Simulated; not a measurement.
# HfN: interstitial Cu, part 2 of 4

Aim: put interstitial Cu into a supercell of HfN, relax it, and see where its spin, its levels and any extra charge sit.

DFT PBE, scalar-relativistic, plane waves, PAW. The steps go on from the part before.

## (4) The neutral defect

Contents of input.yaml:

```yaml
crystal:
  lattice:
    - [-4.700862, 2.714044, 5.416768]
    - [4.700862, -2.714044, 5.416768]
    - [4.700862, 8.142132, -5.416767]
  atoms:
    - { symbol: Hf, position: [0.5416472759, 0.2072963258, 0.0009233431] }
    - { symbol: Hf, position: [0.0420220985, 0.7094101529, 0.0019672823] }
    - { symbol: Hf, position: [0.8738219088, 0.0384895502, 0.1690251295] }
    - { symbol: Hf, position: [0.373840734, 0.539984314, 0.167366877] }
    - { symbol: Hf, position: [0.2033715907, 0.8713631563, 0.3322160058] }
    - { symbol: Hf, position: [0.70441114, 0.372398287, 0.3342903626] }
    - { symbol: Hf, position: [0.5380477581, 0.7027105954, 0.4974788631] }
    - { symbol: Hf, position: [0.0397274353, 0.2058677726, 0.4991394452] }
    - { symbol: Hf, position: [0.8733146073, 0.5406939443, 0.6645444228] }
    - { symbol: Hf, position: [0.3739777356, 0.0396171848, 0.6655822764] }
    - { symbol: Hf, position: [0.261237068, 0.4122824475, 0.8332557763] }
    - { symbol: Hf, position: [0.7124930727, 0.8782543903, 0.8332557409] }
    - { symbol: Hf, position: [0.9449289649, 0.2902092755, 0.0205913619], spin: 0.2 }
    - { symbol: Hf, position: [0.4646720307, 0.7941496704, 0.0036531777] }
    - { symbol: Hf, position: [0.2890301292, 0.1218042069, 0.1665869116] }
    - { symbol: Hf, position: [0.791943876, 0.627168968, 0.1708322326] }
    - { symbol: Hf, position: [0.6214417076, 0.9529993877, 0.3297709093] }
    - { symbol: Hf, position: [0.1249160055, 0.4564770558, 0.3367247822] }
    - { symbol: Hf, position: [0.9556875986, 0.7884515472, 0.4999038027] }
    - { symbol: Hf, position: [0.4543573937, 0.2895873321, 0.4956643685] }
    - { symbol: Hf, position: [0.2942704595, 0.6237442012, 0.6628468336] }
    - { symbol: Hf, position: [0.7575853758, 0.1028529583, 0.6458930075], spin: 0.2 }
    - { symbol: Hf, position: [0.630339429, 0.4575378157, 0.8332512389] }
    - { symbol: Hf, position: [0.1281950303, 0.9356008082, 0.8332466575], spin: 0.2 }
    - { symbol: "N", position: [0.0007170285, -0.0023499239, 0.0031228537] }
    - { symbol: "N", position: [0.5142521085, 0.5050243142, 0.0097513414] }
    - { symbol: "N", position: [0.3313445368, 0.8298357743, 0.1666454616] }
    - { symbol: "N", position: [0.827628735, 0.3343312153, 0.1756130888] }
    - { symbol: "N", position: [0.6630128637, 0.6634707917, 0.3330582004] }
    - { symbol: "N", position: [0.1632024905, 0.1636689776, 0.3334439462] }
    - { symbol: "N", position: [-0.0020442513, 0.496434771, 0.4998600709] }
    - { symbol: "N", position: [0.4852652187, -0.0080425317, 0.4908858722] }
    - { symbol: "N", position: [0.3377591078, 0.3285180326, 0.6567574044] }
    - { symbol: "N", position: [0.830844575, 0.8277710465, 0.6633778882] }
    - { symbol: "N", position: [0.6624656049, 0.1669726522, 0.8332525384] }
    - { symbol: "N", position: [0.16865466, 0.6661208295, 0.8332543592] }
    - { symbol: "N", position: [0.2577302204, 0.2495365367, 0.0036068294] }
    - { symbol: "N", position: [0.7512426823, 0.7500760199, -7.76238e-05] }
    - { symbol: "N", position: [0.5803419369, 0.0820461854, 0.1661632621] }
    - { symbol: "N", position: [0.0802670774, 0.5787475968, 0.1661785818] }
    - { symbol: "N", position: [0.9144064105, 0.9160023535, 0.3352554144] }
    - { symbol: "N", position: [0.4124044966, 0.4139972352, 0.3312462615] }
    - { symbol: "N", position: [0.2474241451, 0.7491314833, 0.5003379553] }
    - { symbol: "N", position: [0.7473416156, 0.245820543, 0.5003260695] }
    - { symbol: "N", position: [0.5845669043, 0.5833981269, 0.6665745096] }
    - { symbol: "N", position: [0.0873610509, 0.0791743355, 0.662894548] }
    - { symbol: "N", position: [0.9042963478, 0.4337770352, 0.833267432] }
    - { symbol: "N", position: [0.4180002305, 0.9156338455, 0.8332489297] }
    - { symbol: Cu, position: [0.0383998919, 0.2293138843, 0.8332442339], spin: 0.2 }
magnetization:
  spin_polarized: true
basis:
  ecutwfc: 420
  fft_grid_basis: typed
kpoints:
  mp_grid: { grid: [2, 2, 2] }
hamiltonian:
  xc: pbe
  pseudopotentials: { kind: paw }
scf:
  occupations: { method: gaussian, width: 0.05 }
output:
  forces: true
  stress: false
  eigenvalues: true
  bader: true
  write_density: true
  volumetric_format: npy
  populations: true
```

The run is started by

```
> dft run input.yaml --threads 8 --pin off --max-ram 16384MiB --backend cpu --events-out ev --progress --plain --runs-dir out
```

The program printed:

```text
Warning: RAYON_NUM_THREADS=8 ignored (pool sized by the plan → 8); use --threads N
Engine: dft, aarch64-unknown-linux-gnu
Pseudopotentials: kind: paw
Pseudopotential: Hf, paw, valence charge 26, recommended cutoff 420 eV (normal), Hf.paw
Pseudopotential: N, paw, valence charge 5, recommended cutoff 420 eV (normal), N.paw
Pseudopotential: Cu, paw, valence charge 19, recommended cutoff 420 eV (normal), Cu.paw
Functional definition: PBE
  parameter kappa = 0.804
  parameter beta = 0.06672455060314922
  exchange = pbe_x(kappa = kappa, mu = beta*pi^2/3)
  correlation = pbe_c(beta = beta)
Crystal: 49 atoms, lattice volume = 552.872 Å³
Basis set: ecut = 420 eV, 10751 PW (Γ), exchange–correlation on 108×108×150 points (8 copies of the dense FFT grid, shifted against one another)
Bands: 459, of which v1, the nominal top of the filled ones, is band 382 counted from 1 (381 counted from 0)
Symmetry: 1 space group operations
Space group: P1 (ITA 1), of the structure as read, at distance tolerance 8.2e-5 Å
Magnetic group: BNS 1.1 (UNI 1), of the structure as read, at distance tolerance 8.2e-5 Å
k-points: 8
Non-local potential: Hf, projectors of the file, l = 0: 3, l = 1: 2, l = 2: 2, l = 3: 3
Non-local potential: N, projectors of the file, l = 0: 2, l = 1: 2, l = 2: 1
Non-local potential: Cu, projectors of the file, l = 0: 3, l = 1: 2, l = 2: 3, l = 3: 1
PAW form: soft (Blöchl's): semilocal exchange-correlation on the pseudo side does not see the compensation charge
PAW one-centre angular grid: Hf, 590 points (default); XC on 64 Gauss nodes
PAW one-centre angular grid: N, 110 points (default); XC on 64 Gauss nodes
PAW one-centre angular grid: Cu, 590 points (default); XC on 64 Gauss nodes
Initial density: superposition of atomic densities (chi_scale 0.1, normalization cell, long waves kept (reshape's long-wave potential 0.25 eV rms))
Starting moments: Σ|m| = 0.8 μB on 4 of 49 sites
Initial wavefunctions: pseudopotential atomic-orbital guess
Functional: x = pbe(κ = 0.804, μ = 0.2195149727645171), c = pbe(β = 0.06672455060314922)
SCF iter   1: F=—  HF=-393280.279241 eV  |F-HF|=—  |Δ(HF+E_count)|=         —  Δρ=2.10e-1 (↑2.10e-1 ↓2.10e-1)  dr2=1.21e3  dr2_m=1.49e-2  M=0.107 μB ∫|m|=0.170 μB  β_m=0.30  ethr=3.10e-3  ⟨swp⟩=5.4  Hψ=21045  notcnv=0  defer=205
Mixer restart at iter 1: flushing history
preconditioner: auto → Kerker (q_TF=auto, 2.879 Å⁻¹)  [metal: Δε(μ)=0.008 eV  Ē_g=18.275 eV  σ=0.050 eV  W_gap=0.09  n_scr=204 (ndim 8)  ℏωp=42.0 eV  f_vac=0.000  D(μ)=27.16/eV (n_scr^D=268)]
spin=Collinear: Kerker preconditioning applied to the charge; magnetization (m = ρ↑ − ρ↓) channel mixes plain (no charge-response kernel on spin).
SCF iter   2: F=—  HF=-393261.253032 eV  |F-HF|=—  |Δ(HF+E_count)|=    1.90e1  Δρ=8.16e-2 (↑8.16e-2 ↓8.16e-2)  dr2=7.29e1  dr2_m=8.24e-3  M=0.030 μB ∫|m|=0.112 μB  β_m=0.26  ethr=3.10e-3  ⟨swp⟩=4.0  Hψ=19420  notcnv=0  defer=1068
[... 1 line left out ...]
spin=Collinear: Resta preconditioning applied to the charge; magnetization (m = ρ↑ − ρ↓) channel mixes plain (no charge-response kernel on spin).
[... 11 lines left out ...]
SCF iter  14: F=—  HF=-393223.179530 eV  |F-HF|=—  |Δ(HF+E_count)|=   2.92e-7  Δρ=6.25e-6 (↑6.25e-6 ↓6.10e-6)  dr2=6.23e-7  dr2_m=5.35e-10  M=0.000 μB ∫|m|=0.000 μB  β_m=0.63  ethr=2.31e-10  ⟨swp⟩=2.9  Hψ=13389  notcnv=0  defer=1106
SCF iter  15: F=—  HF=-393223.179530 eV  |F-HF|=—  |Δ(HF+E_count)|=   6.09e-8  Δρ=1.68e-6 (↑1.68e-6 ↓1.64e-6)  dr2=5.27e-8  dr2_m=2.56e-10  M=0.000 μB ∫|m|=0.000 μB  β_m=0.72  ethr=8.17e-11  ⟨swp⟩=2.1  Hψ=13434  notcnv=0  defer=1106
SCF iter  16: F=-393223.179530 eV  HF=-393223.179530 eV  |F-HF|=1.32e-8  |Δ(HF+E_count)|=   1.62e-8  Δρ=6.90e-7 (↑6.83e-7 ↓6.90e-7)  dr2=1.08e-8  dr2_m=8.07e-11  M=0.000 μB ∫|m|=0.000 μB  ethr=6.91e-12  ⟨swp⟩=12.9  Hψ=39024  notcnv=0
SCF 1 converged in 16 iterations: F = -393223.179530 eV  dr2 = 1.08e-8
WARN: the starting moments were not kept: the SCF closed with an absolute magnetisation of 1.5e-4 μB, where they sum to 0.8 μB in size (4 sites). That is at most 0.1 of that sum. Measured as dr2_m measures the in/out step, that magnetisation stands 2.1e-10 eV from none, at or under the dr2_threshold of 1.0e-7 eV: it is no larger than a step whose dr2_m would equal this threshold. The system may hold no moment; this SCF shows only that its start led to no more than that. To try another start: raise the starting moments (crystal.atoms[].spin, magnetization.per_species, magnetization.initial_magnetization, or on a non-collinear deck that types none of these the spinor_matrix: blocks that start its atoms; where the total moment is fixed, keep their sum and leave initial_magnetization as it is; typed ones take the place of any that the run laid by itself, positive ones on a crystal's lanthanoids without a Hubbard term where scf.initial_density.shell_occupations: [] is typed) or, if the notice of its spin-set hold's release reads "site moments contracting" or "site moments show no strong build", lengthen the hold (scf.mixing.spin_hold: { on: { confirm: 4 } }). Each may lead to a state that holds a moment. A second SCF, from the converged charge density, with the starting moments and any scf.initial_density.shell_occupations laid on it anew, would have followed, and was not run: the deck does not ask for one (magnetization.retry_lost_moments is false, the default). To let it run, set magnetization.retry_lost_moments: true and run the deck again, where that key's refused combinations let it; where memory then withholds it, that run's warning says so.
SCF converged after 16 iterations
Magnetization: 0.0000 μB (381.5000 up, 381.5000 down)
Absolute magnetization: 0.0002 μB (∫|ρ↑−ρ↓|, with the PAW one-centre terms)
Spin contamination: 0.0000 ħ² per cell (⟨S²⟩ above its minimum at these occupations)
Per-site moments (μB) at R_I (Å): [(-1.7651748359641614e-6, 0.9118975241086329), (-1.736654366985369e-6, 0.9067774453016031), (-1.1640739790698895e-6, 0.9242100649093229), (-1.3502944782475654e-6, 0.9219787339868873), (-1.1915264866276712e-6, 0.8977184376650901), (-1.189381451449283e-6, 0.8977380303553943), (-1.1700642146749373e-6, 0.9242247060117004), (-1.3475115836366376e-6, 0.9219777077069138), (-1.736125837114596e-6, 0.9068343968091666), (-1.7689677808742919e-6, 0.9119427763893733), (-1.3558252857438528e-6, 0.8552692995965377), (-1.6402375855818346e-6, 0.9268796471553328), (1.4672958522302006e-6, 0.8672249826190483), (2.4937268144417527e-6, 0.9143498698044406), (2.2213858221651266e-6, 0.9200817306416961), (2.024089698049487e-6, 0.8922773559768499), (2.254016090185248e-6, 0.9232085926785949), (2.255840882330067e-6, 0.9232239007084042), (2.2190760219964947e-6, 0.9201040959377921), (2.0222854969840782e-6, 0.8923012034445174), (2.490609771178724e-6, 0.9143446322617131), (1.4644887118346272e-6, 0.867199328765375), (1.6244387844981597e-6, 0.8699795339330687), (1.906037960261353e-6, 0.8622600531097606), (2.38012454296993e-7, 0.9198249092751164), (3.605234006556619e-8, 0.8604316233535381), (-1.2161073814290133e-8, 0.9223618744632549), (2.783725053817737e-7, 0.8672249826190483), (1.4613286450047512e-7, 0.9242247060117004), (1.476297401587941e-7, 0.9242100649093229), (-1.1783338865231765e-8, 0.922376847834606), (2.805568897761924e-7, 0.867199328765375), (3.913062047725169e-8, 0.860447361462731), (2.386373622675314e-7, 0.9198213895014962), (-6.090623551175659e-9, 0.9249426460217247), (1.873845508020754e-7, 0.8552692995965377), (6.532953874645995e-7, 0.8119010771769867), (2.711663876932339e-7, 0.9225006423148934), (1.5063244958779816e-9, 0.9143498698044406), (-9.479993656928264e-10, 0.9072567714149199), (2.1873522113035595e-7, 0.9217761998674622), (2.2007394283133874e-7, 0.9217584039347839), (-1.5912090210037894e-10, 0.9143446322617131), (-2.898638527057496e-9, 0.9072195479942987), (2.703449243853566e-7, 0.922490443572635), (6.565460512276029e-7, 0.8118436056981423), (1.3339947391993282e-7, 0.7741995110998876), (5.345231937821933e-8, 0.9190265974935332), (3.0062978671306026e-7, 0.7741995110998876)]
Free energy (F): -393223.179530 eV
Harris-Foulkes:  -393223.179530 eV  (|F-HF|=1.32e-8)
Internal energy: -393223.163295 eV  (E = F + TS)
E sigma→0 (E₀):  -393223.171412 eV
Entropy (-TS):   -0.016234 eV (-0.331 meV/atom)
Fermi energy:    23.762570 eV
--- Per-component energies (eV) ---
  E_band       = 4416.958963
  E_kinetic    = 13727.064726
  E_local      = -116862.104903  (includes V_loc(G=0)·N_el)
  E_nonlocal   = -28359.122397
  E_hartree    = 55553.725342
  E_xc         = -8789.665761
  E_vxc        = -8419.012703  (∫ρ·V_xc dr)
  E_paw        = -170992.333754  (= ΣΔE_a)
  E_vpaw       = 33222.675213  (= ΣTr[D̂ρ^β])
  E_aug_tail   = 0.002593  (compensation charges beyond the density's cutoff)
  E_ewald      = -137500.729141
  E_smearing   = -0.016234  (= −TS)
  E_closure    = -0.000000  (closes the sum)
  Σ components = -393223.179530   (vs F -393223.179530, Δ=0.00e0)
--- Forces (eV/Å), atoms counted from 1 ---
  atom   1  Hf     0.00070423    -0.00564983     0.00036646
  atom   2  Hf     0.00475277    -0.00200728     0.00140965
  atom   3  Hf    -0.00082347    -0.00262522    -0.00344211
  atom   4  Hf    -0.00001228    -0.00188998     0.00242907
  atom   5  Hf     0.00368554     0.00333820    -0.00078068
  atom   6  Hf    -0.00137778    -0.00530499    -0.00079090
  atom   7  Hf     0.00165549     0.00197382    -0.00338179
  atom   8  Hf     0.00143867     0.00119180     0.00238139
  atom   9  Hf     0.00428602    -0.00353803     0.00067431
  atom  10  Hf     0.00602918     0.00140914     0.00072735
  atom  11  Hf    -0.00044787    -0.00012446     0.01149931
  atom  12  Hf     0.00075302    -0.00150907    -0.00325527
  atom  13  Hf    -0.00288628    -0.00022303     0.00087053
  atom  14  Hf    -0.00670801     0.00216922    -0.01250953
  atom  15  Hf    -0.00124175     0.00230137    -0.00108348
  atom  16  Hf     0.00095197     0.00269769     0.00169448
  atom  17  Hf    -0.00092472    -0.00565335    -0.00261414
  atom  18  Hf     0.00435378     0.00400386    -0.00245335
  atom  19  Hf    -0.00136203     0.00097490    -0.00059684
  atom  20  Hf    -0.00205817    -0.00091181     0.00110791
  atom  21  Hf    -0.00521841     0.00515613    -0.01299425
  atom  22  Hf    -0.00007163     0.00437549     0.00030169
  atom  23  Hf    -0.00906739     0.00494655     0.00333042
  atom  24  Hf    -0.00382456     0.00250096    -0.00258614
  atom  25  N     -0.00239664    -0.00484823     0.00826790
  atom  26  N      0.00379224    -0.00294845     0.00167859
  atom  27  N     -0.00545955     0.00098249    -0.00097170
  atom  28  N     -0.00270512     0.00124992     0.00137130
  atom  29  N      0.00132391     0.00095749     0.00143555
  atom  30  N     -0.00079031    -0.00158642     0.00143067
  atom  31  N     -0.00325448     0.00380850    -0.00091800
  atom  32  N     -0.00173930     0.00134051     0.00188986
  atom  33  N      0.00478116    -0.00254476     0.00155220
  atom  34  N      0.00292436     0.00456574     0.00802606
  atom  35  N      0.00478474    -0.00336760    -0.00727923
  atom  36  N     -0.00415973     0.00217509    -0.00448278
  atom  37  N      0.00474902     0.00003022    -0.00599051
  atom  38  N     -0.00202532    -0.00272906     0.00399609
  atom  39  N     -0.00173017     0.00044089     0.00105187
  atom  40  N     -0.00084468    -0.00242918    -0.00052893
  atom  41  N     -0.00369319    -0.00318520     0.00041010
  atom  42  N      0.00102811     0.00448151     0.00019219
  atom  43  N     -0.00159788     0.00146993     0.00119895
  atom  44  N      0.00162085     0.00151247    -0.00069707
  atom  45  N      0.00155343     0.00405377     0.00430246
  atom  46  N      0.00063675    -0.00428551    -0.00520185
  atom  47  N     -0.00367763     0.00134838     0.00396815
  atom  48  N      0.01192028    -0.00656238     0.00373710
  atom  49  Cu     0.00239051    -0.00154307     0.00126213
  max |Σ_I F_I| component: 1.77e-5 eV/Å
--- Band table (eV; the first three rows and the last of 16) ---
[... 4 lines left out ...]
--- Löwdin populations: 49 sites ---
  site symbol       q [e]    m [muB]
     0     Hf     25.2932    -0.0000
     1     Hf     25.2802    -0.0000
     2     Hf     25.3148    -0.0000
     3     Hf     25.2818    -0.0000
     4     Hf     25.3056    -0.0000
     5     Hf     25.3056    -0.0000
     6     Hf     25.3148    -0.0000
     7     Hf     25.2818    -0.0000
     8     Hf     25.2802    -0.0000
     9     Hf     25.2932    -0.0000
    10     Hf     25.5100    -0.0000
    11     Hf     25.2765    -0.0000
    12     Hf     25.4311     0.0000
    13     Hf     25.3301     0.0000
    14     Hf     25.2969     0.0000
    15     Hf     25.3112     0.0000
    16     Hf     25.3154     0.0000
    17     Hf     25.3154     0.0000
    18     Hf     25.2969     0.0000
    19     Hf     25.3112     0.0000
    20     Hf     25.3301     0.0000
    21     Hf     25.4311     0.0000
    22     Hf     25.3059     0.0000
    23     Hf     25.4002     0.0000
    24      N      5.6220     0.0000
    25      N      5.6006    -0.0000
    26      N      5.6395    -0.0000
    27      N      5.6012     0.0000
    28      N      5.6312     0.0000
    29      N      5.6313     0.0000
    30      N      5.6395    -0.0000
    31      N      5.6012     0.0000
    32      N      5.6006    -0.0000
    33      N      5.6220     0.0000
    34      N      5.6309    -0.0000
    35      N      5.5859     0.0000
    36      N      5.7363     0.0000
    37      N      5.6482     0.0000
    38      N      5.6343    -0.0000
    39      N      5.6509    -0.0000
    40      N      5.6344     0.0000
    41      N      5.6344     0.0000
    42      N      5.6343    -0.0000
    43      N      5.6509    -0.0000
    44      N      5.6482     0.0000
    45      N      5.7363     0.0000
    46      N      5.7326     0.0000
    47      N      5.6520     0.0000
    48     Cu     18.1333     0.0000
  spilling = 0.002169 (of n_electrons = 763.000000)
--- Bader charges: 49 sites ---
  site symbol  charge [e]  shift [e]    m [muB]
     0     Hf      1.8537     0.0025     0.0000
     1     Hf      1.8865     0.0026     0.0000
     2     Hf      1.8121     0.0023     0.0000
     3     Hf      1.8692     0.0025     0.0000
     4     Hf      1.8413     0.0026     0.0000
     5     Hf      1.8412     0.0025     0.0000
     6     Hf      1.8121     0.0023     0.0000
     7     Hf      1.8692     0.0025     0.0000
     8     Hf      1.8864     0.0026     0.0000
     9     Hf      1.8537     0.0025     0.0000
    10     Hf      1.5392     0.0041     0.0000
    11     Hf      1.8516     0.0021     0.0000
    12     Hf      1.7265     0.0027     0.0000
    13     Hf      1.7873     0.0022     0.0000
    14     Hf      1.8485     0.0023     0.0000
    15     Hf      1.8280     0.0026     0.0000
    16     Hf      1.7995     0.0023     0.0000
    17     Hf      1.7996     0.0023     0.0000
    18     Hf      1.8485     0.0023     0.0000
    19     Hf      1.8280     0.0026     0.0000
    20     Hf      1.7873     0.0022     0.0000
    21     Hf      1.7264     0.0027     0.0000
    22     Hf      1.8508     0.0028     0.0000
    23     Hf      1.7950     0.0027     0.0000
    24      N     -1.8399     0.0024     0.0000
    25      N     -1.8404     0.0035     0.0000
    26      N     -1.8416     0.0023     0.0000
    27      N     -1.8362     0.0032     0.0000
    28      N     -1.8307     0.0024     0.0000
    29      N     -1.8307     0.0024     0.0000
    30      N     -1.8416     0.0023     0.0000
    31      N     -1.8362     0.0032     0.0000
    32      N     -1.8405     0.0035     0.0000
    33      N     -1.8399     0.0024     0.0000
    34      N     -1.8385     0.0022     0.0000
    35      N     -1.8528     0.0037     0.0000
    36      N     -1.6987     0.0031     0.0000
    37      N     -1.8230     0.0022     0.0000
    38      N     -1.8347     0.0024     0.0000
    39      N     -1.8383     0.0023     0.0000
    40      N     -1.8442     0.0025     0.0000
    41      N     -1.8443     0.0025     0.0000
    42      N     -1.8347     0.0024     0.0000
    43      N     -1.8382     0.0023     0.0000
    44      N     -1.8230     0.0022     0.0000
    45      N     -1.6987     0.0031     0.0000
    46      N     -1.6493     0.0051     0.0000
    47      N     -1.8195     0.0021     0.0000
    48     Cu      0.0743     0.0055     0.0000
  estimated error of the sums over rays = 8.2e-4 e
```

It took 3 min on 8 threads of Arm Neoverse V2, shared host; peak memory 9 GiB.

Density of the defect cell less that of the perfect one in a lattice plane of the grid's cell (edges 7.67 and 7.67 Å, at 0.833 of the third edge), which holds Hf and N and Cu.

Ten even steps from '0' (-19.81 e/Å³) to '9' (44.53 e/Å³):
```
322233333333333333333333
333443333333333223333333
333333333333333222333333
333333333333333322333333
333333333333333333333333
333333333333333333333333
333333333333333333333333
333333333333333333333333
333333333333333333333333
333333333333322333333333
333223554333322333333333
332201454333332333333332
333200233333333333333322
343221233333333333333333
695332333333333333333333
585333333333333333333333
333333333333333333333333
333333333333333333333333
332222333333333333333333
322122333333333333333333
```
Columns run along the first of these edges and rows up along the second, over one cell in 24 and 20 even steps from the bottom left corner. Atoms in the plane (fractional): Hf at (0.26, 0.41), Hf at (0.71, 0.88), Hf at (0.63, 0.46), Hf at (0.13, 0.94), N at (0.66, 0.17), N at (0.17, 0.67), N at (0.90, 0.43), N at (0.42, 0.92), Cu at (0.04, 0.23).

(Part 2 of 4 ends here.)
